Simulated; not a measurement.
# C8H17Cl: one molecule under many settings, part 2 of 2

Gaussian basis; the settings change from run to run. Earlier steps stand in the parts before.

## 7. SVWN5/cc-pVTZ

This run has high accuracy.

in.yaml reads:

```yaml
crystal:
  periodic: [false, false, false]
  atoms:
    - {symbol: C, position_ang: [-3.017669, -2.502136, -1.738457]}
    - {symbol: C, position_ang: [-1.620252, -2.041124, -1.363042]}
    - {symbol: C, position_ang: [-1.591811, -0.633145, -0.792004]}
    - {symbol: C, position_ang: [-0.198254, -0.161453, -0.413157]}
    - {symbol: C, position_ang: [-0.182719, 1.246370, 0.160915]}
    - {symbol: C, position_ang: [1.207170, 1.786864, 0.470130]}
    - {symbol: C, position_ang: [1.935630, 1.019930, 1.565616]}
    - {symbol: C, position_ang: [3.265421, 1.656769, 1.889942]}
    - {symbol: Cl, position_ang: [4.136285, 0.760391, 3.166205]}
    - {symbol: H, position_ang: [-3.460592, -1.843766, -2.491206]}
    - {symbol: H, position_ang: [-3.011737, -3.515534, -2.146205]}
    - {symbol: H, position_ang: [-3.680465, -2.498048, -0.868454]}
    - {symbol: H, position_ang: [-0.968499, -2.085473, -2.243444]}
    - {symbol: H, position_ang: [-1.187291, -2.734387, -0.632537]}
    - {symbol: H, position_ang: [-2.242677, -0.587377, 0.090407]}
    - {symbol: H, position_ang: [-2.025699, 0.062672, -1.521349]}
    - {symbol: H, position_ang: [0.450589, -0.198078, -1.297832]}
    - {symbol: H, position_ang: [0.231592, -0.866454, 0.307076]}
    - {symbol: H, position_ang: [-0.672836, 1.922081, -0.549126]}
    - {symbol: H, position_ang: [-0.791993, 1.272921, 1.072850]}
    - {symbol: H, position_ang: [1.121716, 2.838467, 0.767206]}
    - {symbol: H, position_ang: [1.811162, 1.776702, -0.445701]}
    - {symbol: H, position_ang: [1.320882, 0.988999, 2.471146]}
    - {symbol: H, position_ang: [2.104591, -0.016977, 1.264255]}
    - {symbol: H, position_ang: [3.143931, 2.676636, 2.256084]}
    - {symbol: H, position_ang: [3.923528, 1.675141, 1.020674]}
basis:
  gaussian: {orbitals: cc-pVTZ}
hamiltonian: {xc: {name: SVWN5}}
accuracy: high
output: {forces: true}
```

The run is started by

```bash
$ dft run in.yaml --threads 4 --pin off --events-out ev --progress --plain --max-ram 66560MiB --backend cuda --devices 0, --max-vram 37GiB
```

Output, cut to the lines that bear on the results:

```text
Functional definition: SVWN5
  name "SVWN5"
  cite "Dirac, Proc. Camb. Phil. Soc. 26, 376 (1930) doi:10.1017/S0305004100016108"
  cite "Slater, Phys. Rev. 81, 385 (1951) doi:10.1103/PhysRev.81.385"
  cite "Vosko, Wilk & Nusair, Can. J. Phys. 58, 1200 (1980) doi:10.1139/p80-159"
[...]
9451 factors; integrals over basis functions are off by at most 7.6e-8 eV
[...]
mean field -20979.07599590 eV, -770.9668227208 hartree, gradient 5.8e-8 eV, S^2 0.000000; 0 other end points of the search recorded, 0 dependent functions left out
[...]
reference -20979.07600136 eV, -770.9668229214 hartree; 41, 41 occupied and 471, 471 virtual orbitals, 9451 factors
Total energy: -20979.07600136 eV, -770.9668229214 hartree
Atom 0 at    -3.017669    -2.502136    -1.738457 Å, force     0.497804     0.161434     0.132130 eV/Å
[...]
Atom 16 at     0.450589    -0.198078    -1.297832 Å, force     0.179018    -0.007274    -0.243733 eV/Å
Atom 17 at     0.231592    -0.866454     0.307076 Å, force     0.138143    -0.204207     0.218401 eV/Å
Atom 18 at    -0.672836     1.922081    -0.549126 Å, force    -0.143397     0.165371    -0.195079 eV/Å
Atom 19 at    -0.791993     1.272921     1.072850 Å, force    -0.163445    -0.005911     0.252714 eV/Å
Atom 20 at     1.121716     2.838467     0.767206 Å, force    -0.007671     0.278439     0.085837 eV/Å
Atom 21 at     1.811162     1.776702    -0.445701 Å, force     0.166439    -0.016165    -0.249234 eV/Å
Atom 22 at     1.320882     0.988999     2.471146 Å, force    -0.178355    -0.007446     0.254074 eV/Å
Atom 23 at     2.104591    -0.016977     1.264255 Å, force     0.037529    -0.320745    -0.097976 eV/Å
Atom 24 at     3.143931     2.676636     2.256084 Å, force    -0.054753     0.303809     0.100624 eV/Å
Atom 25 at     3.923528     1.675141     1.020674 Å, force     0.180534     0.003277    -0.268362 eV/Å
Dipole moment:    -0.287689     0.162022    -0.334524 e Å
```

It took 14 s on 1 × H100 (card shared with other runs) with 4 threads of AMD EPYC 7R13, shared host; peak host memory 2.4 GiB.

Largest force 0.622 eV/Å, dipole 2.26 D.

## 8. HSE06/6-31G*

Set apart from the defaults: charge +1, multiplicity 2, atoms shaken by 0.15 Å, D3(BJ) with three-body dispersion.

in.yaml reads:

```yaml
crystal:
  periodic: [false, false, false]
  atoms:
    - {symbol: C, position_ang: [-2.979998, -2.482709, -1.635216]}
    - {symbol: C, position_ang: [-1.528123, -1.903487, -1.579627]}
    - {symbol: C, position_ang: [-1.351617, -0.913343, -1.144688]}
    - {symbol: C, position_ang: [-0.287609, -0.240498, -0.343827]}
    - {symbol: C, position_ang: [-0.340083, 1.228001, 0.333953]}
    - {symbol: C, position_ang: [1.250018, 1.612450, 0.455396]}
    - {symbol: C, position_ang: [2.024736, 0.866660, 1.363096]}
    - {symbol: C, position_ang: [3.102203, 1.590283, 1.972806]}
    - {symbol: Cl, position_ang: [4.155142, 0.563282, 3.517039]}
    - {symbol: H, position_ang: [-3.359773, -1.582718, -2.529442]}
    - {symbol: H, position_ang: [-2.814200, -3.612026, -2.264402]}
    - {symbol: H, position_ang: [-3.578245, -2.325971, -0.835491]}
    - {symbol: H, position_ang: [-1.004295, -2.042382, -2.501963]}
    - {symbol: H, position_ang: [-1.141132, -2.879304, -0.612328]}
    - {symbol: H, position_ang: [-2.280542, -0.711784, -0.048681]}
    - {symbol: H, position_ang: [-2.126740, -0.203203, -1.737662]}
    - {symbol: H, position_ang: [0.291122, -0.033235, -0.988705]}
    - {symbol: H, position_ang: [0.312660, -0.947681, 0.556491]}
    - {symbol: H, position_ang: [-0.427053, 1.983025, -0.623123]}
    - {symbol: H, position_ang: [-0.733926, 1.422209, 1.263690]}
    - {symbol: H, position_ang: [1.231978, 2.779534, 0.526276]}
    - {symbol: H, position_ang: [1.947705, 1.967120, -0.405792]}
    - {symbol: H, position_ang: [1.463623, 0.710153, 2.482908]}
    - {symbol: H, position_ang: [1.995068, 0.022604, 1.092923]}
    - {symbol: H, position_ang: [3.076904, 2.719830, 2.093986]}
    - {symbol: H, position_ang: [4.063000, 1.759124, 0.784778]}
basis:
  gaussian: {orbitals: "6-31G*"}
total_charge: 1
magnetization: {spin_polarized: true, initial_magnetization: 1}
hamiltonian: {xc: {name: HSE06}, dispersion: d3bjatm}
```

The run is started by

```bash
$ dft run in.yaml --threads 4 --pin off --events-out ev --progress --plain --max-ram 66560MiB --backend cpu
```

Output, cut to the lines that bear on the results:

```text
Functional definition: HSE06
  name "HSE06"
  cite "Heyd, Scuseria & Ernzerhof, J. Chem. Phys. 118, 8207 (2003) doi:10.1063/1.1564060"
  cite "Krukau, Vydrov, Izmaylov & Scuseria, J. Chem. Phys. 125, 224106 (2006) doi:10.1063/1.2404663"
  cite "Heyd & Scuseria, J. Chem. Phys. 120, 7274 (2004) doi:10.1063/1.1668634"
  cite "Ernzerhof & Perdew, J. Chem. Phys. 109, 3313 (1998) doi:10.1063/1.476928"
  cite "Perdew, Burke & Ernzerhof, Phys. Rev. Lett. 77, 3865 (1996) doi:10.1103/PhysRevLett.77.3865"
  parent pbe
[...]
  # The whole range is PBE's own exchange, as in plane waves. The composition of these papers is wPBEh.
[...]
1863 factors; integrals over basis functions are off by at most 6.9e-4 eV
192 factors; integrals over basis functions are off by at most 2.4e-7 eV
[...]
mean field -21053.16827586 eV, -773.6896637877 hartree, gradient 1.9e-5 eV, S^2 0.760814; 8 other end points of the search recorded, 0 dependent functions left out
reference -21053.16831511 eV, -773.6896652302 hartree; 41, 40 occupied and 132, 133 virtual orbitals, 1863 factors
Total energy: -21053.59345741 eV, -773.7052889215 hartree
```

Wall time 25 s (4 threads of AMD EPYC 7R13, shared host).

⟨S²⟩ 0.761.

## 9. wB97X-V/cc-pVTZ

Options: atoms shaken by 0.15 Å.

in.yaml reads:

```yaml
crystal:
  periodic: [false, false, false]
  atoms:
    - {symbol: C, position_ang: [-2.824459, -2.573455, -1.970850]}
    - {symbol: C, position_ang: [-1.601160, -2.339137, -1.386465]}
    - {symbol: C, position_ang: [-1.457408, -0.706367, -0.931653]}
    - {symbol: C, position_ang: [0.098663, 0.012980, -0.416030]}
    - {symbol: C, position_ang: [-0.110035, 1.262627, -0.033299]}
    - {symbol: C, position_ang: [1.259552, 1.763937, 0.430646]}
    - {symbol: C, position_ang: [2.137662, 1.257570, 1.497095]}
    - {symbol: C, position_ang: [3.148869, 1.415622, 1.757931]}
    - {symbol: Cl, position_ang: [3.869166, 0.774071, 3.265126]}
    - {symbol: H, position_ang: [-3.696693, -1.830273, -2.371668]}
    - {symbol: H, position_ang: [-2.920938, -3.417793, -2.162519]}
    - {symbol: H, position_ang: [-3.659058, -2.523191, -0.954367]}
    - {symbol: H, position_ang: [-1.049431, -2.368169, -2.179818]}
    - {symbol: H, position_ang: [-1.174594, -2.908537, -0.655218]}
    - {symbol: H, position_ang: [-2.250438, -0.403658, 0.059429]}
    - {symbol: H, position_ang: [-2.151762, 0.015657, -1.559605]}
    - {symbol: H, position_ang: [0.261407, -0.504041, -1.474444]}
    - {symbol: H, position_ang: [-0.071016, -0.836367, 0.281091]}
    - {symbol: H, position_ang: [-0.960414, 1.728317, -0.220688]}
    - {symbol: H, position_ang: [-1.164775, 1.520413, 1.247769]}
    - {symbol: H, position_ang: [0.950682, 2.890996, 0.715136]}
    - {symbol: H, position_ang: [1.811333, 1.905296, -0.236935]}
    - {symbol: H, position_ang: [0.969965, 0.875302, 2.465889]}
    - {symbol: H, position_ang: [2.036799, -0.184850, 1.292945]}
    - {symbol: H, position_ang: [2.955378, 2.512075, 2.375142]}
    - {symbol: H, position_ang: [3.834853, 1.637347, 1.112704]}
basis:
  gaussian: {orbitals: cc-pVTZ}
hamiltonian: {xc: {name: wB97X-V}}
```

The run is started by

```bash
$ dft run in.yaml --threads 4 --pin off --events-out ev --progress --plain --max-ram 66560MiB --backend cuda --devices 0, --max-vram 37GiB
```

Output, cut to the lines that bear on the results:

```text
Functional definition: wB97X-V
  name "wB97X-V"
  cite "Mardirossian & Head-Gordon, Phys. Chem. Chem. Phys. 16, 9904 (2014) doi:10.1039/C3CP54374A"
  cite "Becke, J. Chem. Phys. 107, 8554 (1997) doi:10.1063/1.475007"
  cite "Vydrov & Van Voorhis, J. Chem. Phys. 133, 244103 (2010) doi:10.1063/1.3521275"
[...]
      + integral(e_c_pw_opposite_spin*poly(b97_u_opposite, cos0, cos1)) + vv10(b, c)
2620 factors; their error is unknown
707 factors; integrals over basis functions are off by at most 1.3e-5 eV
[...]
mean field -21071.09152137 eV, -774.3483309114 hartree, gradient 5.5e-5 eV, S^2 0.000000; 0 other end points of the search recorded, 0 dependent functions left out
reference -21071.09151845 eV, -774.3483308042 hartree; 41, 41 occupied and 471, 471 virtual orbitals, 2620 factors
Total energy: -21071.09151845 eV, -774.3483308042 hartree
```

It took 4.8 s on 1 × H100 (card shared with other runs) with 4 threads of AMD EPYC 7R13, shared host.

## 10. BLYP/pcseg-2

Options: relativity set to scalar, the search for lower states set to light.

in.yaml reads:

```yaml
crystal:
  periodic: [false, false, false]
  atoms:
    - {symbol: C, position_ang: [-3.017669, -2.502136, -1.738457]}
    - {symbol: C, position_ang: [-1.620252, -2.041124, -1.363042]}
    - {symbol: C, position_ang: [-1.591811, -0.633145, -0.792004]}
    - {symbol: C, position_ang: [-0.198254, -0.161453, -0.413157]}
    - {symbol: C, position_ang: [-0.182719, 1.246370, 0.160915]}
    - {symbol: C, position_ang: [1.207170, 1.786864, 0.470130]}
    - {symbol: C, position_ang: [1.935630, 1.019930, 1.565616]}
    - {symbol: C, position_ang: [3.265421, 1.656769, 1.889942]}
    - {symbol: Cl, position_ang: [4.136285, 0.760391, 3.166205]}
    - {symbol: H, position_ang: [-3.460592, -1.843766, -2.491206]}
    - {symbol: H, position_ang: [-3.011737, -3.515534, -2.146205]}
    - {symbol: H, position_ang: [-3.680465, -2.498048, -0.868454]}
    - {symbol: H, position_ang: [-0.968499, -2.085473, -2.243444]}
    - {symbol: H, position_ang: [-1.187291, -2.734387, -0.632537]}
    - {symbol: H, position_ang: [-2.242677, -0.587377, 0.090407]}
    - {symbol: H, position_ang: [-2.025699, 0.062672, -1.521349]}
    - {symbol: H, position_ang: [0.450589, -0.198078, -1.297832]}
    - {symbol: H, position_ang: [0.231592, -0.866454, 0.307076]}
    - {symbol: H, position_ang: [-0.672836, 1.922081, -0.549126]}
    - {symbol: H, position_ang: [-0.791993, 1.272921, 1.072850]}
    - {symbol: H, position_ang: [1.121716, 2.838467, 0.767206]}
    - {symbol: H, position_ang: [1.811162, 1.776702, -0.445701]}
    - {symbol: H, position_ang: [1.320882, 0.988999, 2.471146]}
    - {symbol: H, position_ang: [2.104591, -0.016977, 1.264255]}
    - {symbol: H, position_ang: [3.143931, 2.676636, 2.256084]}
    - {symbol: H, position_ang: [3.923528, 1.675141, 1.020674]}
basis:
  gaussian: {orbitals: pcseg-2}
hamiltonian: {xc: {name: BLYP}, pseudopotentials: {relativity: scalar}}
scf: {lower_state_search: light}
output: {forces: true}
```

Launched as before.

Output, cut to the lines that bear on the results:

```text
Functional definition: BLYP
  name "BLYP"
  cite "Becke, Phys. Rev. A 38, 3098 (1988) doi:10.1103/PhysRevA.38.3098"
  cite "Lee, Yang & Parr, Phys. Rev. B 37, 785 (1988) doi:10.1103/PhysRevB.37.785"
[...]
2434 factors; their error is unknown
[...]
mean field -21132.95498142 eV, -776.6217711356 hartree, gradient 2.2e-5 eV, S^2 0.000000; 0 other end points of the search recorded, 0 dependent functions left out
[...]
reference -21132.95555948 eV, -776.6217923791 hartree; 41, 41 occupied and 471, 471 virtual orbitals, 2434 factors
Total energy: -21132.95555948 eV, -776.6217923791 hartree
Relativity: scalar
Atom 0 at    -3.017669    -2.502136    -1.738457 Å, force    -0.278875    -0.144938    -0.096356 eV/Å
Atom 1 at    -1.620252    -2.041124    -1.363042 Å, force     0.196680    -0.194381    -0.051200 eV/Å
[...]
Atom 16 at     0.450589    -0.198078    -1.297832 Å, force     0.097537    -0.012147    -0.121903 eV/Å
Atom 17 at     0.231592    -0.866454     0.307076 Å, force     0.057771    -0.097888     0.077702 eV/Å
Atom 18 at    -0.672836     1.922081    -0.549126 Å, force    -0.080896     0.107484    -0.090177 eV/Å
Atom 19 at    -0.791993     1.272921     1.072850 Å, force    -0.096021     0.021396     0.123503 eV/Å
Atom 20 at     1.121716     2.838467     0.767206 Å, force    -0.004879     0.158465     0.026248 eV/Å
Atom 21 at     1.811162     1.776702    -0.445701 Å, force     0.083058     0.020385    -0.130615 eV/Å
Atom 22 at     1.320882     0.988999     2.471146 Å, force    -0.088917    -0.013952     0.122931 eV/Å
Atom 23 at     2.104591    -0.016977     1.264255 Å, force     0.016524    -0.130859    -0.023732 eV/Å
Atom 24 at     3.143931     2.676636     2.256084 Å, force    -0.009121     0.141130     0.030495 eV/Å
Atom 25 at     3.923528     1.675141     1.020674 Å, force     0.083899     0.022373    -0.115741 eV/Å
Dipole moment:    -0.279318     0.163480    -0.329696 e Å
```

It took 7 s on 1 × H100 (card shared with other runs) with 4 threads of AMD EPYC 7R13, shared host.

Largest force 0.896 eV/Å, dipole 2.22 D.

## 11. The runs in one table

| level | charge | multiplicity | geometry | functions | energy (eV) | time |
| --- | --- | --- | --- | --- | --- | --- |
| rPW86-PBE/x2c-TZVPPall | 0 | 1 | relaxed, point charge | 528 | -21165.643 | 6 s |
| revPBE0/cc-pVTZ-DK | 0 | 3 | shaken, point charge | 512 | -21128.730 | 14 s |
| wB97/x2c-TZVPPall | -1 | 2 | shaken | 528 | -21137.652 | 42 s |
| r2SCAN50/def2-mTZVPP | 0 | 1 | relaxed | 264 | -21092.732 | 7.5 s |
| wB97/cc-pVTZ-DK | -1 | 2 | relaxed | 512 | -21138.194 | 19 s |
| SVWN5/cc-pVTZ | 0 | 1 | relaxed | 512 | -20979.076 | 14 s |
| HSE06/6-31G* | 1 | 2 | shaken | 173 | -21053.593 | 25 s |
| wB97X-V/cc-pVTZ | 0 | 1 | shaken | 512 | -21071.092 | 4.8 s |
| BLYP/pcseg-2 | 0 | 1 | relaxed | 512 | -21132.956 | 7 s |

## 12. Outcome

This closing draws on all 2 parts.

```
                                         quantity                    value
                                             runs                        9
                                         quickest   wB97X-V/cc-pVTZ, 4.8 s
                                          slowest  wB97/x2c-TZVPPall, 42 s
spread of total energies, same state and geometry                 153.9 eV
                  dipole, same state and geometry           2.22 to 2.43 D
```

Run time spans a factor of 9, from wB97X-V/cc-pVTZ to wB97/x2c-TZVPPall. The jobs differ in tasks and options as well as level. The totals spread over 154 eV; they can't be compared across methods or bases. Some of these runs are scalar-relativistic and others not, which shifts the totals of all-electron atoms past neon by eV; core potentials, where a basis has them, take the core out of the total altogether. At the PBE0-D4/def2-TZVP geometry and in the same state, runs without warnings or point charges leave forces up to 0.90 eV/Å (BLYP/pcseg-2). At that geometry and state the dipole changes by 10 % between the lowest and highest value.
